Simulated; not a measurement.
# An interface of ZnS on Si, part 2 of 4

This session takes Si and sets out to find the bulk's equilibrium cell, relax bulk ZnS, strain ZnS to the base's plane, then build the interface, and read its line-up and energy.

DFT PBE, scalar-relativistic, plane waves, PAW.

### Step 6. Full relaxation (ZnS)

The input, input.yaml:

```yaml
crystal:
  lattice:
    - [0.0, 2.69368288, 2.69368288]
    - [2.69368288, 0.0, 2.69368288]
    - [2.69368288, 2.69368288, 0.0]
  atoms:
    - { symbol: Zn, position: [0.0, 0.0, 0.0] }
    - { symbol: S, position: [0.75, 0.75, 0.75] }
basis:
  ecutwfc: 420
kpoints:
  mp_grid: { grid: [10, 10, 10] }
hamiltonian:
  xc: pbe
scf:
  occupations: { method: gaussian, width: 0.02 }
output:
  forces: true
  stress: true
  eigenvalues: true
  write_density: true
  write_potential: true
  elf: true
  volumetric_format: npy
relax:
  adjacent_minimum: "off"
  f_tol: 0.005
  max_steps: 80
  cell: { stress_tol: 0.05 }
```

Launch:

```bash
> dft run input.yaml --threads 4 --pin off --max-ram 8192MiB --backend cpu --events-out ev --progress --plain --runs-dir out
```

The program printed:

```text
Warning: RAYON_NUM_THREADS=4 ignored (pool sized by the plan → 4); use --threads N
Engine: dft, x86_64-unknown-linux-gnu
Pseudopotentials: kind: paw
Pseudopotential: Zn, paw, valence charge 12, recommended cutoff 420 eV (normal), Zn.paw
Pseudopotential: S, paw, valence charge 6, recommended cutoff 420 eV (normal), S.paw
Functional definition: PBE
  parameter kappa = 0.804
  parameter beta = 0.06672455060314922
  exchange = pbe_x(kappa = kappa, mu = beta*pi^2/3)
  correlation = pbe_c(beta = beta)
Crystal: 2 atoms, lattice volume = 39.090 Å³
Basis set: ecut = 420 eV, 749 PW (Γ), exchange–correlation on 54×54×54 points (8 copies of the dense FFT grid, shifted against one another)
Bands: 13, of which v1, the nominal top of the filled ones, is band 9 counted from 1 (8 counted from 0)
Symmetry: 24 space group operations
Space group: F-43m (ITA 216), of the structure as read, at distance tolerance 3.4e-5 Å
k-points: 47 of 1000 (time reversal used)
Non-local potential: Zn, projectors of the file, l = 0: 2, l = 1: 2, l = 2: 3, l = 3: 1
Non-local potential: S, projectors of the file, l = 0: 2, l = 1: 2, l = 2: 2
PAW form: soft (Blöchl's): semilocal exchange-correlation on the pseudo side does not see the compensation charge
PAW one-centre angular grid: Zn, 590 points (default); XC on 64 Gauss nodes
PAW one-centre angular grid: S, 110 points (default); XC on 64 Gauss nodes
Initial density: superposition of atomic densities (neutral atoms: chi_scale 0, normalization atom), corrected by the library's trained network
Initial wavefunctions: pseudopotential atomic-orbital guess
Functional: x = pbe(κ = 0.804, μ = 0.2195149727645171), c = pbe(β = 0.06672455060314922)
SCF iter   1: F=—  HF=-4222.725486 eV  |F-HF|=—  |Δ(HF+E_count)|=         —  Δρ=5.98e-4  dr2=1.78e-4  ethr=1.77e-3  ⟨swp⟩=5.9  Hψ=3724  notcnv=0
preconditioner: auto → none  [insulator: Δε(μ)=2.142 eV  Ē_g=12.247 eV  σ=0.020 eV  W_gap=1.00  n_scr=14 (ndim 8)  ℏωp=25.2 eV  f_vac=0.025  D(μ)=0.00/eV (n_scr^D=0)  ε∞_Penn≈5.2]
SCF iter   2: F=—  HF=-4222.725693 eV  |F-HF|=—  |Δ(HF+E_count)|=   2.07e-4  Δρ=5.30e-4  dr2=5.09e-5  ethr=9.90e-7  ⟨swp⟩=2.5  Hψ=1574  notcnv=0
SCF iter   3: F=—  HF=-4222.725724 eV  |F-HF|=—  |Δ(HF+E_count)|=   3.18e-5  Δρ=1.73e-4  dr2=8.21e-6  ethr=2.83e-7  ⟨swp⟩=2.0  Hψ=987  notcnv=0
SCF iter   4: F=—  HF=-4222.725731 eV  |F-HF|=—  |Δ(HF+E_count)|=   6.13e-6  Δρ=7.01e-5  dr2=1.01e-6  ethr=4.56e-8  ⟨swp⟩=2.0  Hψ=987  notcnv=0
SCF iter   5: F=—  HF=-4222.725734 eV  |F-HF|=—  |Δ(HF+E_count)|=   3.11e-6  Δρ=3.53e-5  dr2=3.34e-7  ethr=5.61e-9  ⟨swp⟩=2.0  Hψ=1034  notcnv=0
SCF iter   6: F=-4222.725734 eV  HF=-4222.725734 eV  |F-HF|=8.05e-9  |Δ(HF+E_count)|=   5.42e-7  Δρ=3.54e-6  dr2=2.01e-9  ethr=5.56e-10  ⟨swp⟩=6.0  Hψ=3723  notcnv=0
SCF 1 converged in 6 iterations: F = -4222.725734 eV  dr2 = 2.01e-9
relax step   1: F+E_penalty+E_count = -4222.72573426 eV  Δ(F+E_penalty+E_count) = +0.000e0 eV  max|allowed force component| = 1.943e-16 eV/Å  Δτ_max = 0.0000 Å  P = +2.319 GPa  Ω = 39.090 Å³  (6 SCF iters, dr2 threshold 1.00e-7 eV, accepted)
Crystal: 2 atoms, lattice volume = 39.778 Å³
Initial density: handed on by an earlier stage of this run
Initial wavefunctions: those handed on with the density
iter 1 solved again at ethr=1.42e-6 eV; its pass at ethr=3.10e-3 eV (dr2=2.55e-4 eV) is discarded
SCF iter   1: F=—  HF=-4222.732507 eV  |F-HF|=—  |Δ(HF+E_count)|=         —  Δρ=7.95e-4  dr2=2.33e-4  ethr=1.42e-6  ⟨swp⟩=2.0  Hψ=4590  notcnv=0
preconditioner: auto → none  [insulator: Δε(μ)=2.073 eV  Ē_g=12.162 eV  σ=0.020 eV  W_gap=1.00  n_scr=14 (ndim 8)  ℏωp=25.0 eV  f_vac=0.029  D(μ)=0.00/eV (n_scr^D=0)  ε∞_Penn≈5.2]
SCF iter   2: F=—  HF=-4222.732474 eV  |F-HF|=—  |Δ(HF+E_count)|=   3.33e-5  Δρ=2.74e-4  dr2=3.22e-5  ethr=1.30e-6  ⟨swp⟩=3.0  Hψ=1032  notcnv=0
SCF iter   3: F=—  HF=-4222.732488 eV  |F-HF|=—  |Δ(HF+E_count)|=   1.43e-5  Δρ=2.65e-4  dr2=1.48e-5  ethr=1.79e-7  ⟨swp⟩=2.0  Hψ=987  notcnv=0
SCF iter   4: F=—  HF=-4222.732486 eV  |F-HF|=—  |Δ(HF+E_count)|=   2.00e-6  Δρ=3.19e-5  dr2=3.48e-7  ethr=8.23e-8  ⟨swp⟩=2.0  Hψ=963  notcnv=0
SCF iter   5: F=-4222.732486 eV  HF=-4222.732486 eV  |F-HF|=2.38e-8  |Δ(HF+E_count)|=   6.49e-8  Δρ=1.23e-5  dr2=3.53e-8  ethr=1.11e-9  ⟨swp⟩=9.9  Hψ=4751  notcnv=0
SCF 2 converged in 5 iterations: F = -4222.732486 eV  dr2 = 3.53e-8
relax step   2: F+E_penalty+E_count = -4222.73248639 eV  Δ(F+E_penalty+E_count) = -6.752e-3 eV  max|allowed force component| = 5.320e-17 eV/Å  Δτ_max = 0.0000 Å  P = +0.982 GPa  Ω = 39.778 Å³  energy of the carried Pulay correction = -2.885e-4 eV  (5 SCF iters, dr2 threshold 2.00e-7 eV, accepted)
Crystal: 2 atoms, lattice volume = 40.299 Å³
iter 1 solved again at ethr=9.88e-7 eV; its pass at ethr=3.10e-3 eV (dr2=1.78e-4 eV) is discarded
SCF iter   1: F=—  HF=-4222.733933 eV  |F-HF|=—  |Δ(HF+E_count)|=         —  Δρ=5.64e-4  dr2=1.21e-4  ethr=9.88e-7  ⟨swp⟩=2.0  Hψ=4391  notcnv=0
preconditioner: auto → none  [insulator: Δε(μ)=2.017 eV  Ē_g=12.099 eV  σ=0.020 eV  W_gap=1.00  n_scr=14 (ndim 8)  ℏωp=24.8 eV  f_vac=0.030  D(μ)=0.00/eV (n_scr^D=0)  ε∞_Penn≈5.2]
SCF iter   2: F=—  HF=-4222.733930 eV  |F-HF|=—  |Δ(HF+E_count)|=   3.58e-6  Δρ=2.04e-4  dr2=1.70e-5  ethr=6.72e-7  ⟨swp⟩=3.0  Hψ=1022  notcnv=0
SCF iter   3: F=—  HF=-4222.733933 eV  |F-HF|=—  |Δ(HF+E_count)|=   2.74e-6  Δρ=1.89e-4  dr2=8.18e-6  ethr=9.42e-8  ⟨swp⟩=2.0  Hψ=987  notcnv=0
SCF iter   4: F=—  HF=-4222.733931 eV  |F-HF|=—  |Δ(HF+E_count)|=   1.39e-6  Δρ=2.39e-5  dr2=1.75e-7  ethr=1.11e-9  ⟨swp⟩=7.2  Hψ=4377  notcnv=0
SCF iter   5: F=-4222.733931 eV  HF=-4222.733931 eV  |F-HF|=1.52e-8  |Δ(HF+E_count)|=   3.85e-8  Δρ=8.97e-6  dr2=1.95e-8  ethr=9.73e-10  ⟨swp⟩=9.8  Hψ=4645  notcnv=0
SCF 3 converged in 5 iterations: F = -4222.733931 eV  dr2 = 1.95e-8
relax step   3: F+E_penalty+E_count = -4222.73393121 eV  Δ(F+E_penalty+E_count) = -1.445e-3 eV  max|allowed force component| = 6.708e-17 eV/Å  Δτ_max = 0.0000 Å  P = +0.050 GPa  Ω = 40.299 Å³  energy of the carried Pulay correction = -5.037e-4 eV  (5 SCF iters, dr2 threshold 2.00e-7 eV, accepted)
Initial wavefunctions: pseudopotential atomic-orbital guess (no wavefunctions were taken with the density)
iter 1 solved again at ethr=2.05e-7 eV; its pass at ethr=3.10e-3 eV (dr2=3.70e-5 eV) is discarded
SCF iter   1: F=—  HF=-4222.734072 eV  |F-HF|=—  |Δ(HF+E_count)|=         —  Δρ=1.74e-4  dr2=5.34e-7  ethr=2.05e-7  ⟨swp⟩=3.0  Hψ=5303  notcnv=0
preconditioner: auto → none  [insulator: Δε(μ)=2.018 eV  Ē_g=12.098 eV  σ=0.020 eV  W_gap=1.00  n_scr=14 (ndim 8)  ℏωp=24.8 eV  f_vac=0.029  D(μ)=0.00/eV (n_scr^D=0)  ε∞_Penn≈5.2]
SCF iter   2: F=—  HF=-4222.734339 eV  |F-HF|=—  |Δ(HF+E_count)|=   2.67e-4  Δρ=1.03e-4  dr2=7.72e-7  ethr=2.97e-9  ⟨swp⟩=2.0  Hψ=1022  notcnv=0
SCF iter   3: F=—  HF=-4222.734413 eV  |F-HF|=—  |Δ(HF+E_count)|=   7.43e-5  Δρ=3.63e-5  dr2=1.67e-7  ethr=2.97e-9  ⟨swp⟩=2.0  Hψ=988  notcnv=0
SCF iter   4: F=—  HF=-4222.734423 eV  |F-HF|=—  |Δ(HF+E_count)|=   9.68e-6  Δρ=6.12e-6  dr2=1.97e-9  ethr=9.29e-10  ⟨swp⟩=2.0  Hψ=987  notcnv=0
SCF iter   5: F=—  HF=-4222.734423 eV  |F-HF|=—  |Δ(HF+E_count)|=   3.35e-7  Δρ=7.25e-7  dr2=5.52e-11  ethr=1.10e-11  ⟨swp⟩=2.5  Hψ=1040  notcnv=0
SCF iter   6: F=-4222.734423 eV  HF=-4222.734423 eV  |F-HF|=9.09e-12  |Δ(HF+E_count)|=   4.37e-9  Δρ=9.23e-8  dr2=3.27e-12  ethr=1.00e-12  ⟨swp⟩=5.6  Hψ=2557  notcnv=0
SCF 4 converged in 6 iterations: F = -4222.734423 eV  dr2 = 3.27e-12
relax step   4: F+E_penalty+E_count = -4222.73442299 eV  Δ(F+E_penalty+E_count) = -4.918e-4 eV  max|allowed force component| = 9.252e-17 eV/Å  Δτ_max = 0.0000 Å  P = +0.049 GPa  Ω = 40.299 Å³  stress off target by 4.93e-2 GPa  SCF on the basis re-selected at this cell (its energy is not comparable with the rows above)  (6 SCF iters)
basis re-selected at this cell: Δ(F+E_penalty+E_count) = -4.918e-4 eV, ΔP = -0.000 GPa vs the last step (what re-selecting the basis moved, of the pressure what is left beyond the Pulay correction that the steps carried, after the strain that the cell walked since its last selection, with what the two solves' SCF thresholds leave and, on support functions, any second-order correction that the steps lacked; it is no measure of the basis error at this ecutwfc). This SCF's stress stands 4.93e-2 GPa from its target on what of the cell is left free (relax.cell.stress_tol is 5.00e-2 GPa) and its largest allowed force component is 9.25e-17 eV/Å (relax.f_tol is 5.00e-3 eV/Å): within both
SCF converged after 6 iterations
Free energy (F): -4222.734423 eV
Harris-Foulkes:  -4222.734423 eV  (|F-HF|=9.09e-12)
Internal energy: -4222.734423 eV  (E = F + TS)
E sigma→0 (E₀):  -4222.734423 eV
Fermi energy:    6.523394 eV
--- Per-component energies (eV) ---
  E_band       = 1.460779
  E_kinetic    = 237.813064
  E_local      = -2054.719667  (includes V_loc(G=0)·N_el)
  E_nonlocal   = 642.901465
  E_hartree    = 858.692589
  E_xc         = -234.120314
  E_vxc        = -139.176973  (∫ρ·V_xc dr)
  E_paw        = -2428.744499  (= ΣΔE_a)
  E_vpaw       = -402.741974  (= ΣTr[D̂ρ^β])
  E_aug_tail   = -0.000348  (compensation charges beyond the density's cutoff)
  E_ewald      = -1244.556711
  E_smearing   = -0.000000  (= −TS)
  E_closure    = -0.000000  (closes the sum)
  Σ components = -4222.734423   (vs F -4222.734423, Δ=0.00e0)
--- Forces (eV/Å), atoms counted from 1 ---
  atom   1  Zn    -0.00000000     0.00000000     0.00000000
  atom   2  S      0.00000000    -0.00000000    -0.00000000
  max |Σ_I F_I| component: 2.54e-17 eV/Å
--- Stress (GPa, compression-positive) ---
        0.049310      -0.000000      -0.000000
       -0.000000       0.049310       0.000000
       -0.000000       0.000000       0.049310
  P = ⅓ Tr σ = 0.0493 GPa (0.493 kbar)
--- Band table (eV; the first three rows and the last of 47) ---
  k-point 0: bands = ["-7.4829", "-0.7397", "-0.7397", "-0.7397", "-0.2644", "-0.2644", "5.5143", "5.5143", "5.5143", "7.5323", "11.8986", "11.8986", "11.8986"]
  k-point 1: bands = ["-7.4101", "-0.7387", "-0.7265", "-0.7265", "-0.2656", "-0.2656", "4.7320", "5.4207", "5.4207", "8.1453", "11.8022", "12.0636", "12.0636"]
  k-point 2: bands = ["-7.2093", "-0.7181", "-0.6939", "-0.6939", "-0.2656", "-0.2656", "3.4020", "5.1931", "5.1931", "8.8097", "12.0028", "12.3938", "12.3938"]
  k-point 46: bands = ["-6.2892", "-0.6199", "-0.4671", "-0.3508", "-0.2654", "0.0984", "1.0283", "2.9124", "2.9264", "10.8240", "11.1630", "13.8052", "14.0391"]
--- Relaxed structure (3 steps of the walk, 3 accepted, 1 SCFs on fresh bases) ---
  F+E_penalty+E_count = -4222.73442299 eV   max|allowed force component| = 9.252e-17 eV/Å   (the final SCF, on the basis selected at the relaxed cell)
  cell:  # Å, volume = 40.2986 Å³
    - [1.834333931842412e-33, 2.7211543037780808, 2.7211543037780808]
    - [2.7211543037780808, 7.006136545231436e-33, 2.7211543037780808]
    - [2.7211543037780808, 2.7211543037780808, 5.350140634540369e-33]
  atoms:
    - { symbol: Zn, position: [3.33657430150319e-34, -1.6682871507515951e-34, -6.67314860300638e-34] }
    - { symbol: S, position: [0.7499999999999999, 0.7499999999999999, 0.7499999999999999] }
```

Run time: 7.9 s. Hardware: 4 threads of Intel Xeon Platinum 8259CL at 2.50GHz (Skylake/Cascade Lake), shared host; peak memory 0.42 GiB.

The steps of the relaxation:

| step | energy from step 1 (eV/cell) | largest force component (eV/Å) | pressure (GPa) | volume (Å³) |
| --- | --- | --- | --- | --- |
| 1 | 0.0000 | 0.0000 | 2.32 | 39.09 |
| 2 | -0.0068 | 0.0000 | 0.98 | 39.78 |
| 3 | -0.0082 | 0.0000 | 0.05 | 40.30 |
| 4 | -0.0087 | 0.0000 | 0.05 | 40.30 |

Step 1 is the start. Step 4 repeats the geometry before it on a plane-wave basis chosen anew for that cell, so its energy need not be comparable with the rows above.

Lengths and angles in the start's conventional setting:

|  | before | after | change |
| --- | --- | --- | --- |
| a (Å) | 5.387 | 5.442 | +1.0 % |
| b (Å) | 5.387 | 5.442 | +1.0 % |
| c (Å) | 5.387 | 5.442 | +1.0 % |
| volume (Å³/atom) | 19.55 | 20.15 | +3.1 % |
| shortest distance (Å) | 2.333 | 2.357 | +1.0 % |
| space group (0.01 Å) | F-43m | F-43m | same |

Forces and stress were held to the start's 24 operations: a distortion of lower symmetry was not tested.

Axes a, b and c in the maps are those of this run's conventional cell (a, b, c = 5.442, 5.442, 5.442 Å).

Density in a lattice plane of the grid's cell (edges 5.44 and 5.44 Å, at 0.000 of the third edge), which holds Zn.

Ten even steps from ' ' (0.02 e/Å³) to '@' (46.00 e/Å³):
```
==::                                          ::
                                                
                                                
                                                
                                                
                                                
                                                
                                                
                      ::==::                    
                    ..++@@++..                  
                      ::==::                    
                                                
                                                
                                                
                                                
                                                
                                                
                                                
==::                                          ::
@@++..                                      ..++
```
Columns run along the first of these edges and rows up along the second, over one cell in 24 and 20 even steps from the bottom left corner. Atoms in the plane (fractional): Zn at (0.00, 0.00), Zn at (0.50, 0.50).

ELF in the same plane.

Ten even steps from ' ' (0.00) to '@' (0.56):
```
      ::::::::::..              ..::::::::::    
  ..::------==--::..          ..::--==------::..
::::----==**##**++--..      ..--++**##**==----::
::::--==**%%@@%%##++--......--++##%%@@%%**==--::
::::--++##@@@@@@##++--::::::--++##@@@@@@##++--::
....--++##%%@@%%**==--::::::--==**%%@@%%##++--..
    ..--++**##**==----::::::----==**##**++--..  
      ..::--==------::..  ..::------==--::..    
        ..::::::::::          ::::::::::..      
          ..::::::..          ..::::::..        
        ..::::::::::          ::::::::::..      
      ..::--==------::..  ..::------==--::..    
    ..--++**##**==----::::::----==**##**++--..  
....--++##%%@@%%**==--::::::--==**%%@@%%##++--..
::::--++##@@@@@@##++--::::::--++##@@@@@@##++--::
::::--==**%%@@%%##++--......--++##%%@@%%**==--::
::::----==**##**++--..      ..--++**##**==----::
  ..::------==--::..          ..::--==------::..
      ::::::::::..              ..::::::::::    
      ..::::::..                  ..::::::..    
```
Columns run along the first of these edges and rows up along the second, over one cell in 24 and 20 even steps from the bottom left corner. Atoms in the plane (fractional): Zn at (0.00, 0.00), Zn at (0.50, 0.50).

Both are smooth fields of the valence electrons: close to the nuclei they are not physical.

Maxima of ELF outside the ion cores: 0.89 on the S–Zn line, 0.8 Å from S.

### Step 7. Changing settings: n_extra_bands 4, preconditioner kerker_dos

The input, input.yaml:

```yaml
crystal:
  lattice:
    - [0.0, 2.7211543038, 2.7211543038]
    - [2.7211543038, 0.0, 2.7211543038]
    - [2.7211543038, 2.7211543038, 0.0]
  atoms:
    - { symbol: Zn, position: [0.0, 0.0, 0.0] }
    - { symbol: S, position: [0.75, 0.75, 0.75] }
basis:
  ecutwfc: 420
kpoints:
  mp_grid: { grid: [10, 10, 10] }
hamiltonian:
  xc: pbe
scf:
  occupations: { method: gaussian, width: 0.02 }
  n_extra_bands: 4
  mixing: { preconditioner: kerker_dos }
output:
  forces: true
  eigenvalues: true
  stress: true
```

Launch:

```bash
> dft run input.yaml --threads 4 --pin off --max-ram 8192MiB --backend cpu --events-out ev --progress --plain --runs-dir out
```

The program printed, cut to the lines that bear on the results:

```text
Warning: RAYON_NUM_THREADS=4 ignored (pool sized by the plan → 4); use --threads N
scf.n_extra_bands = 4 over 9 filled bands (N_el = 18.0): the run solves 13 bands
[...]
Pseudopotentials: kind: paw
Pseudopotential: Zn, paw, valence charge 12, recommended cutoff 420 eV (normal), Zn.paw
Pseudopotential: S, paw, valence charge 6, recommended cutoff 420 eV (normal), S.paw
Functional definition: PBE
[...]
Crystal: 2 atoms, lattice volume = 40.299 Å³
[...]
  atom   1  Zn    -0.00000000     0.00000000     0.00000000
  atom   2  S      0.00000000    -0.00000000    -0.00000000
[...]
--- Stress (GPa, compression-positive) ---
        0.049228      -0.000000      -0.000000
       -0.000000       0.049228       0.000000
       -0.000000       0.000000       0.049228
  P = ⅓ Tr σ = 0.0492 GPa (0.492 kbar)
--- Band table (eV; the first three rows and the last of 47) ---
  k-point 0: bands = ["-7.4829", "-0.7396", "-0.7396", "-0.7396", "-0.2644", "-0.2644", "5.5143", "5.5143", "5.5143", "7.5323", "11.8986", "11.8986", "11.8986"]
[...]
```

Run time: 1.6 s. Hardware: 4 threads of Intel Xeon Platinum 8259CL at 2.50GHz (Skylake/Cascade Lake), shared host; peak memory 0.38 GiB.

| run | ending | energy change | pressure (GPa) | gap (eV) | force (eV/Å) | cycles | time |
| --- | --- | --- | --- | --- | --- | --- | --- |
| step 6 | converged | 0 | 0.0 | 2.02 | 0.00 | - | 7.9 s |
| variant | converged | 0.0 meV/atom | 0.0 | 2.02 | 0.00 | 6 | 1.6 s |

The changed mixing doesn't alter the result here (within 0.5 meV/atom).

### Step 8. The bulk's band edges

The input, input.yaml:

```yaml
crystal:
  lattice:
    - [0.0, 2.7350468771, 2.7350468771]
    - [2.7350468771, 0.0, 2.7350468771]
    - [2.7350468771, 2.7350468771, 0.0]
  atoms:
    - { symbol: Si, position: [0.75, 0.75, 0.75] }
    - { symbol: Si, position: [0.5, 0.5, 0.5] }
basis:
  ecutwfc: 420
kpoints:
  mp_grid: { grid: [8, 8, 8] }
  band_path: { path: [VBM, CBM], npoints: 2 }
hamiltonian:
  xc: pbe
scf:
  occupations: { method: gaussian, width: 0.02 }
output:
  forces: true
  stress: true
  eigenvalues: true
```

Launch:

```bash
> dft run input.yaml --threads 4 --pin off --max-ram 8192MiB --backend cpu --events-out ev --progress --plain --runs-dir out
```

The program printed, cut to the lines that bear on the results:

```text
[...]
SCF converged after 6 iterations
Free energy (F): -1271.616497 eV
[...]
E sigma→0 (E₀):  -1271.616497 eV
Fermi energy:    6.329239 eV
[...]
--- Forces (eV/Å), atoms counted from 1 ---
  atom   1  Si     0.00000000    -0.00000000     0.00000000
  atom   2  Si     0.00000000    -0.00000000    -0.00000000
[...]
--- Stress (GPa, compression-positive) ---
        0.011548      -0.000000       0.000000
        0.000000       0.011548       0.000000
       -0.000000       0.000000       0.011548
  P = ⅓ Tr σ = 0.0115 GPa (0.115 kbar)
--- Band table (eV; the first three rows and the last of 29) ---
  k-point 0: bands = ["-5.8086", "6.0052", "6.0052", "6.0052", "8.5564", "8.5564", "8.5564", "9.1216"]
[...]
```

Wall time 2 s (4 threads of Intel Xeon Platinum 8259CL at 2.50GHz (Skylake/Cascade Lake), shared host); peak memory 0.33 GiB.

This run fixes the bulk's energy and where its band edges lie against its mean electrostatic potential. Its energy with the smearing taken to zero: -635.8082 eV/atom.

### Step 9. ZnS strained to the base's plane

The (111) plane of ZnS is fitted to the (111) plane of Si, a strain of +0.5 % along x and +0.5 % along y; the third vector and the atoms relax.

The input, input.yaml:

```yaml
crystal:
  lattice:
    - [3.8679403874, 0.0, 0.0]
    - [-1.9339701937, 3.3497346358, 0.0]
    - [0.0, 2.2331564239, 3.1229757471]
  atoms:
    - { symbol: Zn, position: [0.0, 0.0, 0.0] }
    - { symbol: S, position: [0.75, 0.5, 0.75] }
basis:
  ecutwfc: 420
kpoints:
  mp_grid: { grid: [9, 9, 9] }
hamiltonian:
  xc: pbe
scf:
  occupations: { method: gaussian, width: 0.02 }
output:
  forces: true
  stress: true
  eigenvalues: true
relax:
  adjacent_minimum: "off"
  f_tol: 0.01
  max_steps: 50
  cell: { fix: [a, b, gamma], stress_tol: 0.1 }
```

Launch:

```bash
> dft run input.yaml --threads 4 --pin off --max-ram 8192MiB --backend cpu --events-out ev --progress --plain --runs-dir out
```

The program printed, cut to the lines that bear on the results:

```text
Warning: RAYON_NUM_THREADS=4 ignored (pool sized by the plan → 4); use --threads N
[...]
Pseudopotentials: kind: paw
Pseudopotential: Zn, paw, valence charge 12, recommended cutoff 420 eV (normal), Zn.paw
Pseudopotential: S, paw, valence charge 6, recommended cutoff 420 eV (normal), S.paw
Functional definition: PBE
[...]
Crystal: 2 atoms, lattice volume = 40.463 Å³
[...]
  cell:  # Å, volume = 40.6160 Å³
    - [3.867940387392943, 1.5048465699056186e-41, -3.6035768659019816e-45]
    - [-1.9339701936964715, 3.3497346358061115, -1.7876945011647544e-11]
    - [8.685326193712306e-42, 2.2331564238874706, 3.134782180651603]
  atoms:
    - { symbol: Zn, position: [0.00032009460467784587, 0.0006401892093556917, -0.0009602838140335377] }
    - { symbol: S, position: [0.749679905395322, 0.4993598107906442, 0.7509602838140333] }
```

Wall time 9.3 s (4 threads of Intel Xeon Platinum 8259CL at 2.50GHz (Skylake/Cascade Lake), shared host); peak memory 0.43 GiB.

Relaxation path:

| step | energy from step 1 (eV/cell) | largest force component (eV/Å) | pressure (GPa) | volume (Å³) |
| --- | --- | --- | --- | --- |
| 1 | 0.0000 | 0.0652 | -0.22 | 40.46 |
| 2 | -0.0003 | 0.0456 | -0.37 | 40.55 |
| 3 | -0.0005 | 0.0089 | -0.49 | 40.62 |
| 4 | -0.0006 | 0.0089 | -0.49 | 40.62 |

Step 1 is the start. Step 4 repeats the geometry before it on a plane-wave basis chosen anew for that cell, so its energy need not be comparable with the rows above.

Lengths and angles in the start's conventional setting:

|  | before | after | change |
| --- | --- | --- | --- |
| a (Å) | 3.868 | 3.868 | 0.0 % |
| b (Å) | 3.868 | 3.868 | 0.0 % |
| c (Å) | 9.369 | 9.404 | +0.4 % |
| volume (Å³/atom) | 20.23 | 20.31 | +0.4 % |
| shortest distance (Å) | 2.342 | 2.357 | +0.6 % |
| space group (0.01 Å) | R3m | R3m | same |

The run keeps the 6 symmetry operations of the start, so it could not have lowered the symmetry.

The pressure that remains comes from the held plane.

(Part 2 of 4 ends here.)
